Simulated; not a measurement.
# FGaH₅NOSi: one molecule under many settings, part 2 of 2

Gaussian basis; the settings change from run to run. Earlier steps stand in the parts before.

### Step 9. BHLYP/def2-TZVPP

This run has charge +1, multiplicity 2, restricted open-shell orbitals, a point charge of 0.50 e beside it.

The input, in.yaml:

```yaml
crystal:
  periodic: [false, false, false]
  atoms:
    - {symbol: N, position_ang: [-0.091310, 0.513849, 2.571934]}
    - {symbol: Ga, position_ang: [-0.306573, -0.278159, 0.979404]}
    - {symbol: F, position_ang: [-1.077296, -1.844485, 0.874680]}
    - {symbol: O, position_ang: [0.301068, 0.397591, -0.530123]}
    - {symbol: Si, position_ang: [0.373147, -0.025424, -2.108774]}
    - {symbol: H, position_ang: [0.184037, 1.478219, 2.642679]}
    - {symbol: H, position_ang: [-0.589749, 0.192085, 3.383624]}
    - {symbol: H, position_ang: [-0.989523, -0.222622, -2.673538]}
    - {symbol: H, position_ang: [1.147371, -1.282918, -2.292176]}
    - {symbol: H, position_ang: [1.048819, 1.071875, -2.847718]}
basis:
  gaussian: {orbitals: def2-TZVPP, point_charges: [{charge: 0.50, position_ang: [4.787, 0.015, 0.379]}]}
total_charge: 1
magnetization: {spin_polarized: false, initial_magnetization: 1}
hamiltonian: {xc: {name: BHLYP}}
output: {forces: true}
```

Started as:

```console
$ dft run in.yaml --threads 2 --pin off --events-out ev --progress --plain --max-ram 31744MiB --backend cpu
```

The log of the run, cut to the lines that bear on the results:

```text
Functional definition: BHLYP
  name "BHLYP"
  cite "Becke, J. Chem. Phys. 98, 1372 (1993) doi:10.1063/1.464304"
  cite "Becke, Phys. Rev. A 38, 3098 (1988) doi:10.1103/PhysRevA.38.3098"
  cite "Lee, Yang & Parr, Phys. Rev. B 37, 785 (1988) doi:10.1103/PhysRevB.37.785"
[...]
1579 factors; their error is unknown
[...]
mean field -66582.66803266 eV, -2446.8679188471 hartree, gradient 3.4e-5 eV, S^2 0.750000; 6 other end points of the search recorded, 0 dependent functions left out
[...]
reference -66582.66822972 eV, -2446.8679260887 hartree; 37, 36 occupied and 216, 217 virtual orbitals, 1579 factors
Total energy: -66582.66822972 eV, -2446.8679260887 hartree
Atom 0 at    -0.091310     0.513849     2.571934 Å, force    -0.393460     1.360039     1.861585 eV/Å
Atom 1 at    -0.306573    -0.278159     0.979404 Å, force    -0.533736    -2.698490    -4.904595 eV/Å
Atom 2 at    -1.077296    -1.844485     0.874680 Å, force     0.541690     1.270144     0.611753 eV/Å
Atom 3 at     0.301068     0.397591    -0.530123 Å, force    -0.240546    -0.074663     2.400564 eV/Å
Atom 4 at     0.373147    -0.025424    -2.108774 Å, force    -0.054789    -0.167254    -1.955821 eV/Å
Atom 5 at     0.184037     1.478219     2.642679 Å, force     0.383139     0.415020     0.335551 eV/Å
Atom 6 at    -0.589749     0.192085     3.383624 Å, force     0.050656    -0.182355     0.681073 eV/Å
Atom 7 at    -0.989523    -0.222622    -2.673538 Å, force     0.284499     0.048905     0.356431 eV/Å
Atom 8 at     1.147371    -1.282918    -2.292176 Å, force    -0.132359     0.252581     0.319212 eV/Å
Atom 9 at     1.048819     1.071875    -2.847718 Å, force    -0.123203    -0.214915     0.376485 eV/Å
Dipole moment:    -0.036901     0.922752     1.834286 e Å
```

Wall time 34 s (2 threads, shared host); peak memory 1.2 GiB.

Largest force 5.623 eV/Å.

### Step 10. B2PLYP/pcseg-2

Set apart from the defaults: high accuracy.

in.yaml, as its differences from that of step 9:

```diff
@@ -14,6 +14,5 @@
 basis:
-  gaussian: {orbitals: def2-TZVPP, point_charges: [{charge: 0.50, position_ang: [4.787, 0.015, 0.379]}]}
-total_charge: 1
-magnetization: {spin_polarized: false, initial_magnetization: 1}
-hamiltonian: {xc: {name: BHLYP}}
+  gaussian: {orbitals: pcseg-2}
+hamiltonian: {xc: {name: B2PLYP}}
+accuracy: high
 output: {forces: true}
```

Same command.

The log of the run, cut to the lines that bear on the results:

```text
Functional definition: B2PLYP
  name "B2PLYP"
  cite "Grimme, J. Chem. Phys. 124, 034108 (2006) doi:10.1063/1.2148954"
  cite "Becke, Phys. Rev. A 38, 3098 (1988) doi:10.1103/PhysRevA.38.3098"
  cite "Lee, Yang & Parr, Phys. Rev. B 37, 785 (1988) doi:10.1103/PhysRevB.37.785"
[...]
4188 factors; integrals over basis functions are off by at most 7.6e-8 eV
[...]
mean field -66572.28222840 eV, -2446.4862475800 hartree, gradient 5.3e-8 eV, S^2 0.000000; 0 other end points of the search recorded, 0 dependent functions left out
17 core orbitals not correlated: weight in the atoms' cores, before any rotation towards them, 1.000 or more for the frozen orbitals, at most 0.000 for the correlated occupied ones
reference -66572.28226033 eV, -2446.4862487536 hartree; 20, 20 occupied and 200, 200 virtual orbitals, 4188 factors
second order -31.94327788 eV of doubles, -0.00000000 eV of singles
[...]
Atom 0 at    -0.091310     0.513849     2.571934 Å, force     0.001580     0.097019     0.188335 eV/Å
Atom 1 at    -0.306573    -0.278159     0.979404 Å, force    -0.008833     0.001805     0.003590 eV/Å
Atom 2 at    -1.077296    -1.844485     0.874680 Å, force    -0.072648    -0.147604    -0.001738 eV/Å
Atom 3 at     0.301068     0.397591    -0.530123 Å, force     0.036763     0.061183    -0.037527 eV/Å
Atom 4 at     0.373147    -0.025424    -2.108774 Å, force     0.041688    -0.038803    -0.331469 eV/Å
Atom 5 at     0.184037     1.478219     2.642679 Å, force    -0.016490    -0.046258     0.022694 eV/Å
Atom 6 at    -0.589749     0.192085     3.383624 Å, force     0.032628     0.038132    -0.019021 eV/Å
Atom 7 at    -0.989523    -0.222622    -2.673538 Å, force     0.164305     0.023776     0.068809 eV/Å
Atom 8 at     1.147371    -1.282918    -2.292176 Å, force    -0.093856     0.152235     0.022201 eV/Å
Atom 9 at     1.048819     1.071875    -2.847718 Å, force    -0.085137    -0.141486     0.084125 eV/Å
Dipole moment:     0.016435     0.395393     0.358056 e Å
```

Run time: 76 s. Hardware: 2 threads, shared host; peak memory 1.8 GiB.

Largest force 0.336 eV/Å, dipole 2.56 D.

### Step 11. All runs side by side

| level | charge | multiplicity | geometry | functions | energy (eV) | time |
| --- | --- | --- | --- | --- | --- | --- |
| B97M-V/def2-TZVP | 0 | 3 | relaxed | 208 | -66578.724 | 78 s |
| wB97/def2-TZVP | 0 | 3 | shaken | 208 | -66594.675 | 19 s |
| PBE/cc-pVDZ | 0 | 1 | relaxed | 112 | -66574.370 | 2.9 s |
| BCCD(T)/def2-TZVP | 0 | 1 | scaled | 208 | -66961.997 | 3.3 s |
| B2GP-PLYP/aug-cc-pVDZ | 0 | 1 | shaken | 177 | -66556.337 | 31 s |
| revPBE/pcseg-2 | 0 | 1 | shaken | 237 | -66590.427 | 2.7 s |
| B2GP-PLYP/def2-mTZVP | 0 | 1 | relaxed | 135 | -66571.856 | 9 s |
| BHLYP/def2-TZVPP | 1 | 2 | relaxed, point charge | 253 | -66582.668 | 34 s |
| B2PLYP/pcseg-2 | 0 | 1 | relaxed | 237 | -66580.907 | 76 s |

### Step 12. What came out

The summary covers parts 1 to 2.

```
                                         quantity                   value
                                             runs                       9
                                         quickest   revPBE/pcseg-2, 2.7 s
                                          slowest  B97M-V/def2-TZVP, 78 s
spread of total energies, same state and geometry                  9.1 eV
                  dipole, same state and geometry          2.56 to 2.70 D
```

In words: B97M-V/def2-TZVP took 29 times as long as revPBE/pcseg-2. The jobs differ in tasks and options as well as level. The totals spread over 9 eV; they can't be compared across methods or bases. At the PBE0-D4/def2-TZVP geometry and in the same state, runs without warnings or point charges leave forces up to 1.47 eV/Å (PBE/cc-pVDZ), against 48.9 eV/Å where the atoms were moved. At that geometry and state the dipole changes by 5 % between the lowest and highest value.

Hardware for the timed runs behind this: 2 threads (processor not recorded), plus one NVIDIA H100 GPU for one of the runs. Some GPUs were shared with other jobs. The program was a development build.
